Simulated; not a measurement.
# WS₂ with one S vacancy: a line through a two-coordinate scan

Aim: follow the energy of WS₂ with one S vacancy (11 atoms in the cell, cell charge +2) along one coordinate, path of S9 from its site (0) to the vacancy (1), 3.100 Å, with the other held at shift of S9 across the path, along [1 2 0] = 0.350 Å.

Computed with an electronic-structure code (DFT LDA+D3(BJ), scalar-relativistic, plane waves, PAW, unless a step's input says otherwise).

8 further runs of the same task are left out: 8 set aside as unsound or not needed.

## (1) The system as given

Symmetry: R3m, No. 160, trigonal system. Conventional cell: a = 3.100 Å, b = 3.100 Å, c = 17.125 Å, α = 90.00°, β = 90.00°, γ = 120.00°. W (site symmetry 3m) is surrounded by 6 S at 2.37 to 2.38 Å. Around S (site symmetry 3m) lie 3 W at 2.37 Å. S (site symmetry 3m) is surrounded by 3 W at 2.38 Å.

As a file:

```xyz
3
Lattice="1.5498 0.8948 5.7083 -1.5498 0.8948 5.7083 0.0000 -1.7895 5.7083" Properties=species:S:1:pos:R:3 pbc="T T T"
W     0.0000    0.0000   -0.0105
S     0.0000    0.0000   12.9664
S     0.0000    0.0000    9.8424
```

It is the result of an earlier relaxation at this level (volume 15.83 Å³/atom; gap on the mesh: 0.54 eV).

## (2) The scan

Atoms count from 1 in the order of the input.

An atom moved over a plane that holds its own site and a neighbouring vacancy.

First coordinate, path of S9 from its site (0) to the vacancy (1), 3.100 Å: 11 values from −0.125 to 1.125. Second coordinate, shift of S9 across the path, along [1 2 0]: 9 values from −0.700 Å.

Nothing else is relaxed (all other atoms held at the sites of the perfect crystal). Points are written as (first, second).

## (3) The run at (−0.125, 0.350 Å)

Contents of input.yaml:

```yaml
crystal:
  lattice:
    - [3.099543257, -5.3685664014, 0.0]
    - [6.199086514, 0.0, 0.0]
    - [3.099543257, -1.7895221338, 5.708267761]
  atoms:
    - { symbol: W, position: [0.5006136535, 0.0006136535, 0.9981590395] }
    - { symbol: W, position: [0.0006136535, 0.0006136535, 0.9981590395] }
    - { symbol: W, position: [0.5006136535, 0.5006136535, 0.9981590395] }
    - { symbol: W, position: [0.0006136535, 0.5006136535, 0.9981590395] }
    - { symbol: S, position: [0.7428304371, 0.2428304371, 0.2715086887] }
    - { symbol: S, position: [0.2428304371, 0.2428304371, 0.2715086887] }
    - { symbol: S, position: [0.7428304371, 0.7428304371, 0.2715086887] }
    - { symbol: S, position: [0.2428304371, 0.7428304371, 0.2715086887] }
    - { symbol: S, position: [0.3301587527, 0.4904502227, 0.7242322718] }
    - { symbol: S, position: [0.9252559094, 0.9252559094, 0.7242322718] }
    - { symbol: S, position: [0.4252559094, 0.9252559094, 0.7242322718] }
total_charge: 2
basis:
  ecutwfc: 420
kpoints:
  mp_grid: { grid: [6, 6, 6] }
hamiltonian:
  xc: lda
  pseudopotentials: { kind: paw, paw: { folder: soft_1 } }
  dispersion: d3bj
scf:
  occupations: { method: gaussian, width: 0.05 }
output:
  forces: true
  stress: true
  eigenvalues: true
  write_density: true
  write_potential: true
  elf: true
  volumetric_format: npy
```

The run is started by

```bash
dft run input.yaml --threads 4 --pin off --max-ram 8192MiB --backend cpu --events-out ev --progress --plain --runs-dir out
```

What it wrote:

```text
Warning: <dir> the record states the generating functional pbe (its physics header spells it `PBE`), which answers neither for hamiltonian.xc's functional nor for the lda family's — results may be inconsistent (PPs are generated against a specific XC)
Warning: <dir> the record states the generating functional pbe (its physics header spells it `PBE`), which answers neither for hamiltonian.xc's functional nor for the lda family's — results may be inconsistent (PPs are generated against a specific XC)
Warning: the engine holds no damping parameters fitted to this dispersion correction and functional, so the run takes those fitted to pbe (hamiltonian.dispersion, under Limitations)
Warning: RAYON_NUM_THREADS=4 ignored (pool sized by the plan → 4); use --threads N
Engine: dft, x86_64-unknown-linux-gnu
Pseudopotentials: kind: paw
Pseudopotential: W, paw, valence charge 14, recommended cutoff 420 eV (normal), <dir>
Pseudopotential: S, paw, valence charge 6, recommended cutoff 420 eV (normal), <dir>
Functional definition: SPW92
  exchange = slater_x
  correlation = pw_c
Crystal: 11 atoms, lattice volume = 189.972 Å³
Basis set: ecut = 420 eV, 3745 PW (Γ)
Bands: 59, of which v1, the nominal top of the filled ones, is band 48 counted from 1 (47 counted from 0)
Symmetry: 1 space group operations
Space group: P1 (ITA 1), of the structure as read, at distance tolerance 5.7e-5 Å
k-points: 112 of 216 (time reversal used)
Non-local potential: W, projectors of the file, l = 0: 3, l = 1: 2, l = 2: 2, l = 3: 1
Non-local potential: S, projectors of the file, l = 0: 2, l = 1: 2, l = 2: 1
PAW form: soft (Blöchl's): semilocal exchange-correlation on the pseudo side does not see the compensation charge
PAW frozen core: W, regenerated for the run's functional, and the local potential with it (the file was generated under x = pbe(κ = 0.804, μ = 0.2195149727645171), c = pbe(β = 0.06672455060314922))
PAW frozen core: S, regenerated for the run's functional, and the local potential with it (the file was generated under x = pbe(κ = 0.804, μ = 0.2195149727645171), c = pbe(β = 0.06672455060314922))
PAW one-centre angular grid: W, 590 points (default); XC on 64 Gauss nodes
PAW one-centre angular grid: S, 110 points (default); XC on 64 Gauss nodes
Initial density: superposition of atomic densities (chi_scale 0.1, normalization cell, long waves kept (reshape's long-wave potential 0.02 eV rms))
Initial wavefunctions: pseudopotential atomic-orbital guess
Functional: x = slater, c = lda
SCF iter   1: F=—  HF=-46651.526028 eV  |F-HF|=—  |Δ(HF+E_count)|=         —  Δρ=7.63e-2  dr2=4.28e1  ethr=3.10e-3  ⟨swp⟩=7.6  Hψ=32313  notcnv=0
preconditioner: auto → LDOS  [metal: Δε(μ)=0.004 eV  Ē_g=7.685 eV  σ=0.050 eV  W_gap=0.04  n_scr=52 (ndim 8)  ℏωp=21.6 eV  f_vac=0.013  D(μ)=3.34/eV (n_scr^D=14)  β→1.0]
SCF iter   2: F=—  HF=-46656.669376 eV  |F-HF|=—  |Δ(HF+E_count)|=    5.14e0  Δρ=9.95e-2  dr2=7.13e1  ethr=3.10e-3  ⟨swp⟩=5.8  Hψ=21912  notcnv=0  defer=490
SCF iter   3: F=—  HF=-46644.418240 eV  |F-HF|=—  |Δ(HF+E_count)|=    1.23e1  Δρ=2.91e-2  dr2=5.11e0  ethr=3.10e-3  ⟨swp⟩=4.6  Hψ=16820  notcnv=0  defer=501
SCF iter   4: F=—  HF=-46643.590667 eV  |F-HF|=—  |Δ(HF+E_count)|=   8.28e-1  Δρ=4.96e-3  dr2=5.24e-2  ethr=3.10e-3  ⟨swp⟩=4.0  Hψ=10978  notcnv=0  defer=506
SCF iter   5: F=—  HF=-46643.578915 eV  |F-HF|=—  |Δ(HF+E_count)|=   1.18e-2  Δρ=1.39e-3  dr2=6.48e-3  ethr=5.46e-5  ⟨swp⟩=4.3  Hψ=16787  notcnv=0  defer=559
SCF iter   6: F=—  HF=-46643.577801 eV  |F-HF|=—  |Δ(HF+E_count)|=   1.11e-3  Δρ=4.55e-4  dr2=6.17e-4  ethr=6.75e-6  ⟨swp⟩=2.1  Hψ=9108  notcnv=0  defer=559
SCF iter   7: F=—  HF=-46643.577777 eV  |F-HF|=—  |Δ(HF+E_count)|=   2.38e-5  Δρ=1.74e-4  dr2=1.11e-4  ethr=6.43e-7  ⟨swp⟩=2.1  Hψ=9607  notcnv=0  defer=559
SCF iter   8: F=—  HF=-46643.577768 eV  |F-HF|=—  |Δ(HF+E_count)|=   8.67e-6  Δρ=5.22e-5  dr2=8.76e-6  ethr=1.16e-7  ⟨swp⟩=2.2  Hψ=9699  notcnv=0  defer=559
SCF iter   9: F=—  HF=-46643.577783 eV  |F-HF|=—  |Δ(HF+E_count)|=   1.51e-5  Δρ=1.68e-5  dr2=9.09e-7  ethr=9.13e-9  ⟨swp⟩=2.4  Hψ=10973  notcnv=0  defer=559
SCF iter  10: F=-46643.577783 eV  HF=-46643.577783 eV  |F-HF|=4.50e-8  |Δ(HF+E_count)|=   3.50e-8  Δρ=5.58e-6  dr2=8.39e-8  ethr=1.04e-10  ⟨swp⟩=21.3  Hψ=60901  notcnv=0
SCF 1 converged in 10 iterations: F = -46643.577783 eV  dr2 = 8.39e-8
SCF converged after 10 iterations
Free energy (F): -46643.577783 eV
Harris-Foulkes:  -46643.577783 eV  (|F-HF|=4.50e-8)
Internal energy: -46643.570642 eV  (E = F + TS)
E sigma→0 (E₀):  -46643.574213 eV
Entropy (-TS):   -0.007141 eV (-0.649 meV/atom)
Fermi energy:    11.472157 eV
--- Per-component energies (eV) ---
  E_band       = -749.584878
  E_kinetic    = 2405.578613
  E_local      = -6058.531844  (includes V_loc(G=0)·N_el)
  E_nonlocal   = 169.634722
  E_hartree    = 2477.686142
  E_xc         = -1662.223983
  E_vxc        = -1482.790212  (∫ρ·V_xc dr)
  E_paw        = -37334.052250  (= ΣΔE_a)
  E_vpaw       = -738.841754  (= ΣTr[D̂ρ^β])
  E_aug_tail   = 0.000592  (compensation charges beyond the density's cutoff)
  E_ewald      = -6638.940187
  E_disp       = -4.927828  (pairwise vdW)
  E_core_change = 2.205381  (= ΣΔE_core)
  E_smearing   = -0.007141  (= −TS)
  E_closure    = 0.000000  (closes the sum)
  E_deformation_potential = 37.378969  (in the stress; not in F)
  Σ components = -46643.577783   (vs F -46643.577783, Δ=0.00e0)
--- Forces (eV/Å), atoms counted from 1 ---
  atom   1  W      0.61583679     0.54651174    -0.61459690
  atom   2  W      0.76902990     0.91607554     0.45199962
  atom   3  W     -0.24249486    -0.06269551    -0.23988223
  atom   4  W     -0.75297298     4.79269378     5.12186394
  atom   5  S     -0.42722727     0.11900583    -0.17831994
  atom   6  S      0.43833353     0.17314644    -0.02562788
  atom   7  S      0.29096328    -0.26822698     0.26835504
  atom   8  S     -0.61143329     0.05433617    -0.26012990
  atom   9  S     -1.20891435    -7.02024652    -4.43415548
  atom  10  S      0.97562461     1.13114686    -0.06166599
  atom  11  S      0.15326795    -0.38174744    -0.02790100
  max |Σ_I F_I| component: 6.07e-5 eV/Å
--- Stress (GPa, compression-positive) ---
       -2.266043       0.223815      -0.165309
        0.223815       2.074322       7.728888
       -0.165308       7.728888       5.343124
  P = ⅓ Tr σ = 1.7171 GPa (17.171 kbar)
--- Band table (eV; the first three rows and the last of 112) ---
  k-point 0: bands = ["-62.5007", "-62.4814", "-62.3723", "-62.2523", "-26.9423", "-26.9316", "-26.8684", "-26.7414", "-26.7045", "-26.6725", "-26.5934", "-26.5810", "-26.5566", "-26.5061", "-26.4311", "-26.3767", "-3.5859", "-1.4862", "-1.0897", "-1.0333", "-0.9676", "-0.8978", "-0.8306", "4.2020", "4.6652", "5.3776", "5.5242", "5.6855", "6.2615", "6.3222", "6.9544", "7.4270", "7.9151", "8.0432", "8.2436", "8.5164", "8.7368", "9.0340", "9.1279", "9.2691", "9.7512", "10.0575", "10.1124", "10.3402", "10.7640", "11.0412", "11.1962", "11.3063", "12.2636", "12.6686", "13.0764", "14.4061", "14.6332", "14.7012", "14.9114", "14.9560", "14.9876", "15.0461", "15.2177"]
  k-point 1: bands = ["-62.5007", "-62.4814", "-62.3723", "-62.2523", "-26.9423", "-26.9316", "-26.8684", "-26.7414", "-26.7044", "-26.6724", "-26.5933", "-26.5810", "-26.5566", "-26.5061", "-26.4311", "-26.3767", "-3.4977", "-1.6445", "-1.1914", "-1.0301", "-0.9264", "-0.8841", "-0.7941", "4.3883", "4.7610", "5.2208", "5.3695", "5.7745", "6.2275", "6.4903", "6.9622", "7.3602", "7.8017", "8.0104", "8.2909", "8.5079", "8.8809", "9.0875", "9.1764", "9.3621", "9.4567", "10.0360", "10.1491", "10.4136", "10.6825", "10.9350", "11.2307", "11.5281", "12.2438", "12.7234", "13.0919", "14.4027", "14.6440", "14.7129", "14.8721", "14.9162", "14.9630", "15.0916", "15.2350"]
  k-point 2: bands = ["-62.5007", "-62.4814", "-62.3723", "-62.2523", "-26.9423", "-26.9316", "-26.8684", "-26.7415", "-26.7044", "-26.6724", "-26.5933", "-26.5810", "-26.5566", "-26.5061", "-26.4311", "-26.3767", "-3.2655", "-2.0097", "-1.3214", "-1.0657", "-0.9227", "-0.8169", "-0.7008", "4.5503", "4.9697", "5.0493", "5.2956", "5.9844", "6.1782", "6.7341", "7.1198", "7.2314", "7.4449", "7.9272", "8.2462", "8.4114", "8.7644", "9.0753", "9.1583", "9.5441", "9.7111", "10.1189", "10.1838", "10.4890", "10.6365", "10.8329", "11.0659", "11.8116", "12.2304", "12.8465", "13.1362", "14.3975", "14.6651", "14.7495", "14.8019", "14.8721", "14.9295", "15.0446", "15.2199"]
  k-point 111: bands = ["-62.5000", "-62.4813", "-62.3730", "-62.2525", "-26.8724", "-26.8428", "-26.7598", "-26.7281", "-26.7068", "-26.6925", "-26.6705", "-26.6260", "-26.5741", "-26.5361", "-26.4572", "-26.4541", "-2.8363", "-2.2423", "-1.3411", "-1.1016", "-1.0041", "-0.9213", "-0.8168", "5.1351", "5.4931", "5.7855", "5.8773", "6.1353", "6.5538", "7.0179", "7.0731", "7.3237", "7.3624", "7.6318", "7.7535", "8.0001", "8.3737", "8.5970", "8.9411", "9.1299", "9.2477", "9.6554", "9.8184", "10.2331", "10.5717", "10.8339", "10.8790", "11.1595", "11.3362", "12.5037", "13.0367", "13.8974", "14.0491", "14.4410", "14.6297", "14.7186", "14.9797", "15.1114", "15.2887"]
```

Run time: 36 s. Hardware: 4 threads of Intel Xeon Platinum 8259CL at 2.50GHz (Skylake/Cascade Lake), shared host; peak memory 1.1 GiB.

Density in a lattice plane of the grid's cell (edges 6.20 and 6.74 Å, at 0.490 of the third edge), which holds W and S.

Ten even steps from '0' (0.01 e/Å³) to '9' (5.71 e/Å³):
```
9984100002799831000026
4653111001246521000002
0112221110011110000000
0001222111000000000000
0000121011100000000000
0000011001100000000000
0000001111100000000000
0000000111100000000000
0000000000000000000000
0000000000000000000000
0000000000000000000000
0000000000000000000000
0000000000000000000000
0000000000000000000000
0000000000000000000000
0000000000000000000000
1000000011110000000111
5210000124652100001256
9731000037997310001379
9972000026999720000269
```
Columns run along the first of these edges and rows up along the second, over one cell in 22 and 20 even steps from the bottom left corner. Atoms in the plane (fractional): W at (0.50, 1.00), W at (0.00, 1.00), S at (0.33, 0.72).

ELF in the same plane.

Ten even steps from ' ' (0.01) to '@' (0.92):
```
++++**++----==::::++##++++##**----==----++##
******++==******==::==**####**--::====--::++
::----==##%%%%%%##++--::====--....--====::..
....--**%%%%++==##%%##==......  ....--==--..
....==##@@%%::  ..##@@##==..      ..::--::::
  ..--**%%%%==    ++@@%%**::..        ......
    ..--**%%%%##**%%@@@@##--..              
        ::++##@@@@@@@@@@##--                
          ..--++%%@@@@%%++::                
              ..::--====::      ..::..      
        ..::::....            ..::====::    
        ..::====::..          ..::==++--..  
          ..--====::..        ..::--====::..
............::====--::....::::....::--==--::
::::------::::------::::::------::::::----::
::::--====--::::::::::::::--====--::....::::
::::--======--::::----::..::====--::..::----
**==::::--==::::==**##**==::::==--::::++####
==****::::--::::++##++++**++::::--::::++##++
  --##++::::::::==##++..--##++::--==::==##==
```
Columns run along the first of these edges and rows up along the second, over one cell in 22 and 20 even steps from the bottom left corner. Atoms in the plane (fractional): W at (0.50, 1.00), W at (0.00, 1.00), S at (0.33, 0.72).

Both are smooth fields of the valence electrons: close to the nuclei they are not physical.

Maxima of ELF outside the ion cores: 0.95 beside S, off the lines to its neighbours, 0.8 Å from S; 0.95 in the shell around S, 0.8 Å from S; 0.87 on the S–W line, 0.8 Å from S.

[end of part 1 of 3]
